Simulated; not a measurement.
# ZrBr: guest atoms put in

This session takes ZrBr and sets out to put Li on empty sites and find the uptake energy and the swelling.

Method: DFT PBE+D3(BJ), scalar-relativistic, plane waves, PAW.

1 further run of the same task is left out (set aside as unsound or not needed).

## (1) The starting structure

The structure is trigonal, space group R-3m (No. 166). The conventional cell has a = 3.487 Å, b = 3.487 Å, c = 27.994 Å, α = 90.00°, β = 90.00°, γ = 120.00°. Zr (site symmetry 3m) is surrounded by 3 Br at 2.76 Å and 3 Zr at 3.08 Å. Around Br (site symmetry 3m) lie 3 Zr at 2.76 Å.

Structure file:

```xyz
4
Lattice="1.7434 1.0066 9.3312 -1.7434 1.0066 9.3312 0.0000 -2.0131 9.3312" Properties=species:S:1:pos:R:3 pbc="T T T"
Zr    0.0000    0.0000    5.8326
Zr    0.0000    0.0000   22.1609
Br    0.0000    0.0000   10.9392
Br    0.0000    0.0000   17.0543
```

This cell was relaxed beforehand with the same method: volume 24.56 Å³/atom, gap on the mesh none (metal).

Its energy, with the smearing taken to zero, is -13939.5879 eV for the 4-atom cell on a 12×12×12 mesh; differences below count from it.

## (2) Next: 1 Li put on empty site 1 in one host cell

The empty site lies 2.58 Å from the nearest host atom; the cell of 1 host cell is widened for the start only if the site is tight.

The cell holds 2 Zr, 2 Br, 1 Li: a = 9.546 Å, b = 9.546 Å, c = 9.546 Å, α = 21.05°, β = 21.05°, γ = 21.05°.

## (3) A first look at the start

File input.yaml:

```yaml
crystal:
  lattice:
    - [1.7434252392, 1.0065670312, 9.3311730589]
    - [-1.7434252392, 1.0065670312, 9.3311730589]
    - [0.0, -2.0131340624, 9.3311730589]
  atoms:
    - { symbol: Zr, position: [0.2083568385, 0.2083568385, 0.2083568385] }
    - { symbol: Zr, position: [0.7916431615, 0.7916431615, 0.7916431615] }
    - { symbol: Br, position: [0.3907764761, 0.3907764761, 0.3907764761] }
    - { symbol: Br, position: [0.6092235239, 0.6092235239, 0.6092235239] }
    - { symbol: Li, position: [0.0, 0.0, 0.0] }
basis:
  ecutwfc: 420
kpoints:
  mp_grid: { grid: [6, 6, 6] }
hamiltonian:
  xc: pbe
  dispersion: d3bj
scf:
  occupations: { method: gaussian, width: 0.1 }
output:
  forces: true
  stress: true
  eigenvalues: true
```

On the command line:

```sh
$ dft run input.yaml --threads 2 --pin off --max-ram 5120MiB --backend cpu --events-out ev --progress --plain --runs-dir out
```

What it wrote, shortened:

```text
[...]
SCF converged after 7 iterations
Free energy (F): -14143.945075 eV
[...]
E sigma→0 (E₀):  -14143.929234 eV
Entropy (-TS):   -0.031682 eV (-6.336 meV/atom)
Fermi energy:    12.505438 eV
[...]
--- Forces (eV/Å), atoms counted from 1 ---
  atom   1  Zr    -0.00000000    -0.00000000    -0.49182801
  atom   2  Zr     0.00000000     0.00000000     0.49182801
  atom   3  Br     0.00000000     0.00000000    -0.64214658
  atom   4  Br    -0.00000000    -0.00000000     0.64214658
  atom   5  Li    -0.00000000     0.00000000    -0.00000000
[...]
--- Stress (GPa, compression-positive) ---
        1.939097       0.000000      -0.000000
        0.000000       1.939097      -0.000000
       -0.000000      -0.000000       6.471756
  P = ⅓ Tr σ = 3.4500 GPa (34.500 kbar)
--- Band table (eV; the first three rows and the last of 32) ---
  k-point 0: bands = ["-37.0773", "-36.9744", "-36.6246", "-15.5146", "-14.9985", "-14.9380", "-14.9380", "-14.8127", "-14.8127", "-6.8017", "-6.5266", "3.7345", "5.3130", "7.1992", "7.1992", "7.3428", "7.3428", "9.1088", "10.3054", "12.4202", "12.4202", "12.6664", "12.7965", "12.7965", [...]
[...]
```

Wall time 2.4 s (2 threads of Arm Neoverse V2, shared host); peak memory 0.39 GiB.

Read-out: pressure 3.4 GPa, largest force 0.64 eV/Å, gap on this mesh none (metal). With stress or forces this large, a rough relaxation on a coarse mesh goes ahead of the careful one.

## (4) A loose first relaxation

input.yaml, as its differences from that of step 3:

```diff
@@ -24 +24,6 @@
   eigenvalues: true
+relax:
+  adjacent_minimum: "off"
+  f_tol: 0.0325
+  max_steps: 70
+  cell: { stress_tol: 0.24 }
```

On the command line:

```sh
$ dft run input.yaml --threads 2 --pin off --max-ram 5120MiB --backend cpu --events-out ev --progress --plain --runs-dir out
```

What it wrote, shortened:

```text
Warning: RAYON_NUM_THREADS=2 ignored (pool sized by the plan → 2); use --threads N
[...]
Pseudopotentials: kind: paw
Pseudopotential: Zr, paw, valence charge 12, recommended cutoff 420 eV (normal), Zr.paw
Pseudopotential: Br, paw, valence charge 7, recommended cutoff 420 eV (normal), Br.paw
Pseudopotential: Li, paw, valence charge 3, recommended cutoff 420 eV (normal), Li.paw
Functional definition: PBE
[...]
Crystal: 5 atoms, lattice volume = 98.250 Å³
Basis set: ecut = 420 eV, 1903 PW (Γ), FFT grids on a1−a3, a2−a3, a3, exchange–correlation on 48×48×128 points (8 copies of the dense FFT grid, shifted against one another)
Bands: 26, of which v1, the nominal top of the filled ones, is band 21 counted from 1 (20 counted from 0)
Symmetry: 12 space group operations
Space group: R-3m (ITA 166), of the structure as read, at distance tolerance 4.6e-5 Å
k-points: 32 of 216
[...]
SCF iter   1: F=—  HF=-14143.952962 eV  |F-HF|=—  |Δ(HF+E_count)|=         —  Δρ=5.31e-3  dr2=7.26e-2  ethr=1.77e-3  ⟨swp⟩=6.4  Hψ=4083  notcnv=0
[...]
relax step   1: F+E_penalty+E_count = -14143.94507510 eV  Δ(F+E_penalty+E_count) = +0.000e0 eV  max|allowed force component| = 6.421e-1 eV/Å  Δτ_max = 0.0000 Å  P = +3.450 GPa  Ω = 98.250 Å³  (7 SCF iters, dr2 threshold 1.00e-7 eV, accepted)
[...]
relax step   4: F+E_penalty+E_count = -14144.14304081 eV  Δ(F+E_penalty+E_count) = -1.866e-2 eV  max|allowed force component| = 2.916e-1 eV/Å  Δτ_max = 0.0373 Å  P = +0.577 GPa  Ω = 102.691 Å³  energy of the carried Pulay correction = -4.988e-4 eV  (7 SCF iters, dr2 threshold 5.00e-7 eV, accepted)
[...]
relax step   5: F+E_penalty+E_count = -14143.67267403 eV  Δ(F+E_penalty+E_count) = +4.704e-1 eV  max|allowed force component| = 3.408e0 eV/Å  Δτ_max = 0.1973 Å  P = +3.051 GPa  Ω = 107.222 Å³  energy of the carried Pulay correction = -9.857e-4 eV  (8 SCF iters, dr2 threshold 5.00e-7 eV, [...]
SCF iter   9: F=—  HF=-14144.166124 eV  |F-HF|=—  |Δ(HF+E_count)|=   3.29e-9  Δρ=1.37e-6  dr2=4.00e-9  ethr=8.08e-11  ⟨swp⟩=2.0  Hψ=1345  notcnv=0
```

## (5) The output, continued: 1 Li put on empty site 1 of 1 host cells, relaxed

Output, continued:

```text
SCF iter  10: F=-14144.166124 eV  HF=-14144.166124 eV  |F-HF|=2.00e-11  |Δ(HF+E_count)|=  8.73e-11  Δρ=3.49e-7  dr2=1.69e-10  ethr=2.81e-12  ⟨swp⟩=5.8  Hψ=3374  notcnv=0
SCF 6 converged in 10 iterations: F = -14144.166124 eV  dr2 = 1.69e-10
relax step   6: F+E_penalty+E_count = -14144.16612447 eV  Δ(F+E_penalty+E_count) = -2.308e-2 eV  max|allowed force component| = 3.633e-1 eV/Å  Δτ_max = 0.0548 Å  P = -0.680 GPa  Ω = 104.975 Å³  energy of the carried Pulay correction = -7.469e-4 eV  (10 SCF iters, accepted)
Crystal: 5 atoms, lattice volume = 105.083 Å³
Basis set: ecut = 420 eV, 2055 PW (Γ), FFT grids on a1−a3, a2−a3, a3, exchange–correlation on 48×48×128 points (8 copies of the dense FFT grid, shifted against one another)
iter 1 solved again at ethr=2.97e-4 eV; its pass at ethr=3.10e-3 eV (dr2=1.22e-1 eV) is discarded
SCF iter   1: F=—  HF=-14144.191894 eV  |F-HF|=—  |Δ(HF+E_count)|=         —  Δρ=6.10e-3  dr2=1.23e-1  ethr=2.97e-4  ⟨swp⟩=1.0  Hψ=4047  notcnv=0
preconditioner: auto → Kerker (q_TF=auto, 2.332 Å⁻¹)  [metal: Δε(μ)=0.025 eV  Ē_g=5.671 eV  σ=0.100 eV  W_gap=0.14  n_scr=30 (ndim 8)  ℏωp=15.8 eV  f_vac=0.000  D(μ)=7.75/eV (n_scr^D=88)]
SCF iter   2: F=—  HF=-14144.173156 eV  |F-HF|=—  |Δ(HF+E_count)|=   1.87e-2  Δρ=3.56e-3  dr2=5.12e-2  ethr=2.97e-4  ⟨swp⟩=1.0  Hψ=832  notcnv=0
SCF iter   3: F=—  HF=-14144.161272 eV  |F-HF|=—  |Δ(HF+E_count)|=   1.19e-2  Δρ=6.68e-4  dr2=1.82e-3  ethr=1.25e-4  ⟨swp⟩=2.9  Hψ=1431  notcnv=0
SCF iter   4: F=—  HF=-14144.160989 eV  |F-HF|=—  |Δ(HF+E_count)|=   2.84e-4  Δρ=1.90e-4  dr2=3.28e-4  ethr=4.43e-6  ⟨swp⟩=2.0  Hψ=951  notcnv=0
SCF iter   5: F=—  HF=-14144.160945 eV  |F-HF|=—  |Δ(HF+E_count)|=   4.34e-5  Δρ=8.17e-5  dr2=2.82e-5  ethr=8.01e-7  ⟨swp⟩=2.0  Hψ=1045  notcnv=0
SCF iter   6: F=—  HF=-14144.160942 eV  |F-HF|=—  |Δ(HF+E_count)|=   3.20e-6  Δρ=2.43e-5  dr2=2.69e-6  ethr=6.88e-8  ⟨swp⟩=2.4  Hψ=1151  notcnv=0
SCF iter   7: F=-14144.160942 eV  HF=-14144.160942 eV  |F-HF|=1.14e-7  |Δ(HF+E_count)|=   1.24e-8  Δρ=6.78e-6  dr2=2.02e-7  ethr=1.22e-9  ⟨swp⟩=7.3  Hψ=3709  notcnv=0
SCF 7 converged in 7 iterations: F = -14144.160942 eV  dr2 = 2.02e-7
relax step   7: F+E_penalty+E_count = -14144.16094182 eV  Δ(F+E_penalty+E_count) = +5.183e-3 eV  max|allowed force component| = 5.606e-1 eV/Å  Δτ_max = 0.0541 Å  P = +0.578 GPa  Ω = 105.083 Å³  energy of the carried Pulay correction = -7.586e-4 eV  (7 SCF iters, dr2 threshold 5.00e-7 eV, rejected (line search))
Crystal: 5 atoms, lattice volume = 104.621 Å³
Basis set: ecut = 420 eV, 2025 PW (Γ), FFT grids on a1−a3, a2−a3, a3, exchange–correlation on 48×48×128 points (8 copies of the dense FFT grid, shifted against one another)
iter 1 solved again at ethr=1.10e-4 eV; its pass at ethr=3.10e-3 eV (dr2=4.52e-2 eV) is discarded
SCF iter   1: F=—  HF=-14144.188837 eV  |F-HF|=—  |Δ(HF+E_count)|=         —  Δρ=3.72e-3  dr2=4.47e-2  ethr=1.10e-4  ⟨swp⟩=1.0  Hψ=4143  notcnv=0
preconditioner: auto → Kerker (q_TF=auto, 2.334 Å⁻¹)  [metal: Δε(μ)=0.029 eV  Ē_g=5.755 eV  σ=0.100 eV  W_gap=0.16  n_scr=30 (ndim 8)  ℏωp=15.8 eV  f_vac=0.000  D(μ)=6.23/eV (n_scr^D=58)]
SCF iter   2: F=—  HF=-14144.182132 eV  |F-HF|=—  |Δ(HF+E_count)|=   6.71e-3  Δρ=2.13e-3  dr2=1.74e-2  ethr=1.09e-4  ⟨swp⟩=1.0  Hψ=832  notcnv=0
SCF iter   3: F=—  HF=-14144.178188 eV  |F-HF|=—  |Δ(HF+E_count)|=   3.94e-3  Δρ=3.31e-4  dr2=5.74e-4  ethr=4.25e-5  ⟨swp⟩=2.4  Hψ=1205  notcnv=0
SCF iter   4: F=—  HF=-14144.178091 eV  |F-HF|=—  |Δ(HF+E_count)|=   9.72e-5  Δρ=1.07e-4  dr2=9.11e-5  ethr=1.40e-6  ⟨swp⟩=2.0  Hψ=1009  notcnv=0
SCF iter   5: F=—  HF=-14144.178055 eV  |F-HF|=—  |Δ(HF+E_count)|=   3.57e-5  Δρ=4.03e-5  dr2=9.43e-6  ethr=2.22e-7  ⟨swp⟩=2.0  Hψ=996  notcnv=0
SCF iter   6: F=—  HF=-14144.178053 eV  |F-HF|=—  |Δ(HF+E_count)|=   2.00e-6  Δρ=1.37e-5  dr2=6.89e-7  ethr=2.30e-8  ⟨swp⟩=2.3  Hψ=1074  notcnv=0
SCF iter   7: F=—  HF=-14144.178054 eV  |F-HF|=—  |Δ(HF+E_count)|=   2.72e-7  Δρ=3.81e-6  dr2=5.84e-8  ethr=1.68e-9  ⟨swp⟩=2.3  Hψ=1272  notcnv=0
SCF iter   8: F=—  HF=-14144.178054 eV  |F-HF|=—  |Δ(HF+E_count)|=   1.79e-9  Δρ=1.30e-6  dr2=6.03e-9  ethr=1.43e-10  ⟨swp⟩=2.0  Hψ=1390  notcnv=0
SCF iter   9: F=-14144.178054 eV  HF=-14144.178054 eV  |F-HF|=1.09e-10  |Δ(HF+E_count)|=  8.73e-11  Δρ=4.35e-7  dr2=4.57e-10  ethr=2.81e-12  ⟨swp⟩=5.3  Hψ=3058  notcnv=0
the search or the solves at the SCF's close seem to have found levels that the self-consistency loop had missed (the run counts 1). By its estimate they hold under 1e-12 electrons; where the run keeps them, the occupations were computed again with them
SCF 8 converged in 9 iterations: F = -14144.178054 eV  dr2 = 4.57e-10
relax step   8: F+E_penalty+E_count = -14144.17805370 eV  Δ(F+E_penalty+E_count) = -1.193e-2 eV  max|allowed force component| = 6.871e-2 eV/Å  Δτ_max = 0.0264 Å  P = +0.038 GPa  Ω = 104.621 Å³  energy of the carried Pulay correction = -7.088e-4 eV  (9 SCF iters, accepted)
Crystal: 5 atoms, lattice volume = 104.935 Å³
iter 1 solved again at ethr=2.48e-6 eV; its pass at ethr=3.10e-3 eV (dr2=1.02e-3 eV) is discarded
SCF iter   1: F=—  HF=-14144.178434 eV  |F-HF|=—  |Δ(HF+E_count)|=         —  Δρ=5.87e-4  dr2=1.02e-3  ethr=2.48e-6  ⟨swp⟩=2.0  Hψ=4131  notcnv=0
preconditioner: auto → Kerker (q_TF=auto, 2.333 Å⁻¹)  [metal: Δε(μ)=0.026 eV  Ē_g=5.714 eV  σ=0.100 eV  W_gap=0.15  n_scr=30 (ndim 8)  ℏωp=15.8 eV  f_vac=0.000  D(μ)=6.42/eV (n_scr^D=58)]
SCF iter   2: F=—  HF=-14144.178289 eV  |F-HF|=—  |Δ(HF+E_count)|=   1.45e-4  Δρ=3.48e-4  dr2=5.14e-4  ethr=2.48e-6  ⟨swp⟩=1.0  Hψ=832  notcnv=0
SCF iter   3: F=—  HF=-14144.178176 eV  |F-HF|=—  |Δ(HF+E_count)|=   1.14e-4  Δρ=8.50e-5  dr2=9.36e-5  ethr=1.25e-6  ⟨swp⟩=2.2  Hψ=1038  notcnv=0
SCF iter   4: F=—  HF=-14144.178145 eV  |F-HF|=—  |Δ(HF+E_count)|=   3.09e-5  Δρ=3.89e-5  dr2=7.90e-6  ethr=2.28e-7  ⟨swp⟩=2.0  Hψ=1059  notcnv=0
SCF iter   5: F=—  HF=-14144.178143 eV  |F-HF|=—  |Δ(HF+E_count)|=   1.70e-6  Δρ=1.43e-5  dr2=7.71e-7  ethr=1.93e-8  ⟨swp⟩=2.0  Hψ=1432  notcnv=0
SCF iter   6: F=-14144.178143 eV  HF=-14144.178143 eV  |F-HF|=1.73e-10  |Δ(HF+E_count)|=   1.05e-7  Δρ=3.87e-6  dr2=1.87e-8  ethr=7.20e-10  ⟨swp⟩=6.6  Hψ=3559  notcnv=0
SCF 9 converged in 6 iterations: F = -14144.178143 eV  dr2 = 1.87e-8
relax step   9: F+E_penalty+E_count = -14144.17814285 eV  Δ(F+E_penalty+E_count) = -8.916e-5 eV  max|allowed force component| = 2.501e-2 eV/Å  Δτ_max = 0.0058 Å  P = -0.071 GPa  Ω = 104.935 Å³  energy of the carried Pulay correction = -7.427e-4 eV  (6 SCF iters, dr2 threshold 2.95e-7 eV, accepted)
Basis set: ecut = 420 eV, 2049 PW (Γ), FFT grids on a1−a3, a2−a3, a3, exchange–correlation on 48×48×144 points (8 copies of the dense FFT grid, shifted against one another)
Initial wavefunctions: pseudopotential atomic-orbital guess (no wavefunctions were taken with the density)
iter 1 solved again at ethr=2.83e-7 eV; its pass at ethr=3.10e-3 eV (dr2=1.16e-4 eV) is discarded
SCF iter   1: F=—  HF=-14144.178903 eV  |F-HF|=—  |Δ(HF+E_count)|=         —  Δρ=1.31e-4  dr2=1.23e-6  ethr=2.83e-7  ⟨swp⟩=3.6  Hψ=6552  notcnv=0
preconditioner: auto → Kerker (q_TF=auto, 2.333 Å⁻¹)  [metal: Δε(μ)=0.030 eV  Ē_g=5.703 eV  σ=0.100 eV  W_gap=0.17  n_scr=30 (ndim 8)  ℏωp=15.8 eV  f_vac=0.000  D(μ)=6.43/eV (n_scr^D=58)]
SCF iter   2: F=—  HF=-14144.178942 eV  |F-HF|=—  |Δ(HF+E_count)|=   3.81e-5  Δρ=6.73e-5  dr2=3.27e-7  ethr=3.00e-9  ⟨swp⟩=2.1  Hψ=1393  notcnv=0
SCF iter   3: F=—  HF=-14144.178966 eV  |F-HF|=—  |Δ(HF+E_count)|=   2.47e-5  Δρ=2.51e-6  dr2=3.74e-9  ethr=7.96e-10  ⟨swp⟩=2.1  Hψ=1450  notcnv=0
iter 4 did not close the SCF: its close was put off for the readings that it lacked (scf_convergence_deferred on its scf_iter line)
SCF iter   4: F=-14144.178966 eV  HF=-14144.178966 eV  |F-HF|=1.27e-10  |Δ(HF+E_count)|=   2.71e-9  Δρ=4.68e-7  dr2=5.63e-10  ethr=9.12e-12  ⟨swp⟩=2.0  Hψ=1144  notcnv=0
iter 5 did not close the SCF: its close was put off for the readings that it lacked (scf_convergence_deferred on its scf_iter line)
SCF iter   5: F=-14144.178966 eV  HF=-14144.178966 eV  |F-HF|=4.55e-11  |Δ(HF+E_count)|=  1.04e-10  Δρ=1.49e-7  dr2=8.76e-11  ethr=1.37e-12  ⟨swp⟩=2.6  Hψ=1340  notcnv=0
SCF iter   6: F=-14144.178966 eV  HF=-14144.178966 eV  |F-HF|=0.00e0  |Δ(HF+E_count)|=    0.00e0  Δρ=4.91e-8  dr2=8.50e-12  ethr=1.00e-12  ⟨swp⟩=3.1  Hψ=2579  notcnv=0
SCF 10 converged in 6 iterations: F = -14144.178966 eV  dr2 = 8.50e-12
relax step  10: F+E_penalty+E_count = -14144.17896627 eV  Δ(F+E_penalty+E_count) = -8.234e-4 eV  max|allowed force component| = 2.468e-2 eV/Å  Δτ_max = 0.0000 Å  P = -0.071 GPa  Ω = 104.935 Å³  stress off target by 1.77e-1 GPa  SCF on the basis re-selected at this cell (its energy is not comparable with the rows above)  (6 SCF iters)
basis re-selected at this cell: Δ(F+E_penalty+E_count) = -8.234e-4 eV, ΔP = -0.000 GPa vs the last step (what re-selecting the basis moved, of the pressure what is left beyond the Pulay correction that the steps carried, after the strain that the cell walked since its last selection, with what the two solves' SCF thresholds leave and, on support functions, any second-order correction that the steps lacked; it is no measure of the basis error at this ecutwfc). The dense FFT grid was sized anew with the basis: this SCF ran on 24×24×72 points, the steps before it on 24×24×64, so part of this shift can come from that change (see relax.cell in the input reference). This SCF's stress stands 1.77e-1 GPa from its target on what of the cell is left free (relax.cell.stress_tol is 2.40e-1 GPa) and its largest allowed force component is 2.47e-2 eV/Å (relax.f_tol is 3.25e-2 eV/Å): within both
SCF converged after 6 iterations
Free energy (F): -14144.178966 eV
Harris-Foulkes:  -14144.178966 eV  (|F-HF|=0.00e0)
Internal energy: -14144.146802 eV  (E = F + TS)
E sigma→0 (E₀):  -14144.162884 eV
Entropy (-TS):   -0.032164 eV (-6.433 meV/atom)
Fermi energy:    11.208699 eV
--- Per-component energies (eV) ---
  E_band       = -320.009913
  E_kinetic    = 956.844368
  E_local      = -2284.190700  (includes V_loc(G=0)·N_el)
  E_nonlocal   = 270.216230
  E_hartree    = 769.493136
  E_xc         = -864.205269
  E_vxc        = -604.495289  (∫ρ·V_xc dr)
  E_paw        = -10422.951992  (= ΣΔE_a)
  E_vpaw       = -197.370766  (= ΣTr[D̂ρ^β])
  E_aug_tail   = 0.000060  (compensation charges beyond the density's cutoff)
  E_ewald      = -2567.435946
  E_disp       = -1.916689  (pairwise vdW)
  E_smearing   = -0.032164  (= −TS)
  E_closure    = -0.000000  (closes the sum)
  Σ components = -14144.178966   (vs F -14144.178966, Δ=0.00e0)
--- Forces (eV/Å), atoms counted from 1 ---
  atom   1  Zr     0.00000000    -0.00000000     0.02468112
  atom   2  Zr     0.00000000     0.00000000    -0.02468112
  atom   3  Br    -0.00000000     0.00000000     0.02347169
  atom   4  Br     0.00000000    -0.00000000    -0.02347169
  atom   5  Li    -0.00000000     0.00000000     0.00000000
  max |Σ_I F_I| component: 2.31e-18 eV/Å
--- Stress (GPa, compression-positive) ---
       -0.017741       0.000000       0.000000
        0.000000      -0.017741       0.000000
        0.000000       0.000000      -0.177199
  P = ⅓ Tr σ = -0.0709 GPa (-0.709 kbar)
--- Band table (eV; the first three rows and the last of 32) ---
  k-point 0: bands = ["-38.2886", "-38.1398", "-37.1429", "-16.7234", "-16.1297", "-16.1297", "-16.0783", "-15.9449", "-15.9449", "-7.1596", "-6.9232", "3.2731", "4.7613", "7.1070", "7.1070", "7.2312", "7.2312", "7.5562", "8.6859", "11.1846", "11.1846", "11.3167", "11.3167", "12.1851", "13.1845", "13.1845"]
  k-point 1: bands = ["-38.2719", "-38.1406", "-37.1421", "-16.6936", "-16.2968", "-16.1636", "-16.0300", "-15.9972", "-15.9506", "-6.9851", "-6.7674", "3.5504", "4.8809", "5.8386", "5.9632", "6.7807", "7.0341", "8.0984", "9.0018", "10.5611", "11.2936", "11.3421", "11.7683", "12.0618", "12.5762", "13.3583"]
  k-point 2: bands = ["-38.2332", "-38.1473", "-37.1406", "-16.6475", "-16.5041", "-16.2260", "-16.1201", "-16.0209", "-15.9665", "-6.5912", "-6.4299", "3.8741", "3.9988", "4.4603", "5.1655", "6.2826", "6.6042", "8.6897", "9.2921", "10.0112", "11.4849", "11.5495", "11.8711", "12.2179", "13.0051", "13.9838"]
  k-point 31: bands = ["-38.2886", "-38.1398", "-37.1429", "-16.7234", "-16.1297", "-16.1297", "-16.0783", "-15.9449", "-15.9449", "-7.1480", "-6.9359", "3.4627", "4.3884", "7.1411", "7.1411", "7.1953", "7.1953", "8.1283", "8.4323", "11.1744", "11.1744", "11.3205", "11.3205", "12.1202", "12.8032", "13.1798"]
--- Relaxed structure (9 steps of the walk, 7 accepted, 1 SCFs on fresh bases) ---
  F+E_penalty+E_count = -14144.17896627 eV   max|allowed force component| = 2.468e-2 eV/Å   (the final SCF, on the basis selected at the relaxed cell)
  cell:  # Å, volume = 104.9351 Å³
    - [1.746285278597301, 1.0082182756800315, 9.93343788133962]
    - [-1.746285278597301, 1.0082182756800315, 9.93343788133962]
    - [1.1921526852362155e-33, -2.016436551360063, 9.93343788133962]
  atoms:
    - { symbol: Zr, position: [0.2036143006992894, 0.2036143006992894, 0.2036143006992894] }
    - { symbol: Zr, position: [0.7963856993007106, 0.7963856993007106, 0.7963856993007106] }
    - { symbol: Br, position: [0.3884141359280029, 0.3884141359280029, 0.3884141359280029] }
    - { symbol: Br, position: [0.6115858640719968, 0.6115858640719968, 0.6115858640719968] }
    - { symbol: Li, position: [-2.4787501207360374e-20, -2.4787501207361147e-20, -2.4787501207360223e-20] }
```

It took 28 s on 2 threads of Arm Neoverse V2, shared host; peak memory 0.42 GiB.

Step by step:

```
step  energy from step 1 (eV/cell)  largest force component (eV/Å)  pressure (GPa)  volume (Å³)
   1                        0.0000                          0.6421            3.45        98.25
   2                       -0.1265                          0.4254           -1.74       103.77
   3                       -0.1793                          0.2458            0.17       102.09
   4                       -0.1980                          0.2916            0.58       102.69
  5x                        0.2724                          3.4078            3.05       107.22
   6                       -0.2210                          0.3633           -0.68       104.97
  7x                       -0.2159                          0.5606            0.58       105.08
   8                       -0.2330                          0.0687            0.04       104.62
   9                       -0.2331                          0.0250           -0.07       104.94
  10                       -0.2339                          0.0247           -0.07       104.94
```

Step 1 is the start. Step 10 repeats the geometry before on a plane-wave basis chosen anew for that cell, so the energy can jump there without any move; the table keeps such jumps. 2 steps were tried and not accepted (marked x).

| input's cell | before | after | change |
| --- | --- | --- | --- |
| a (Å) | 9.546 | 10.136 | +6.2 % |
| b (Å) | 9.546 | 10.136 | +6.2 % |
| c (Å) | 9.546 | 10.136 | +6.2 % |
| α (°) | 21.05 | 19.84 | -1.21° |
| β (°) | 21.05 | 19.84 | -1.21° |
| γ (°) | 21.05 | 19.84 | -1.21° |
| volume (Å³/atom) | 19.65 | 20.99 | +6.8 % |

The largest move, 0.14 Å, apart from the change of the cell, is shared by several atoms, Zr2 among them.

(Part 1 of 2 ends here.)
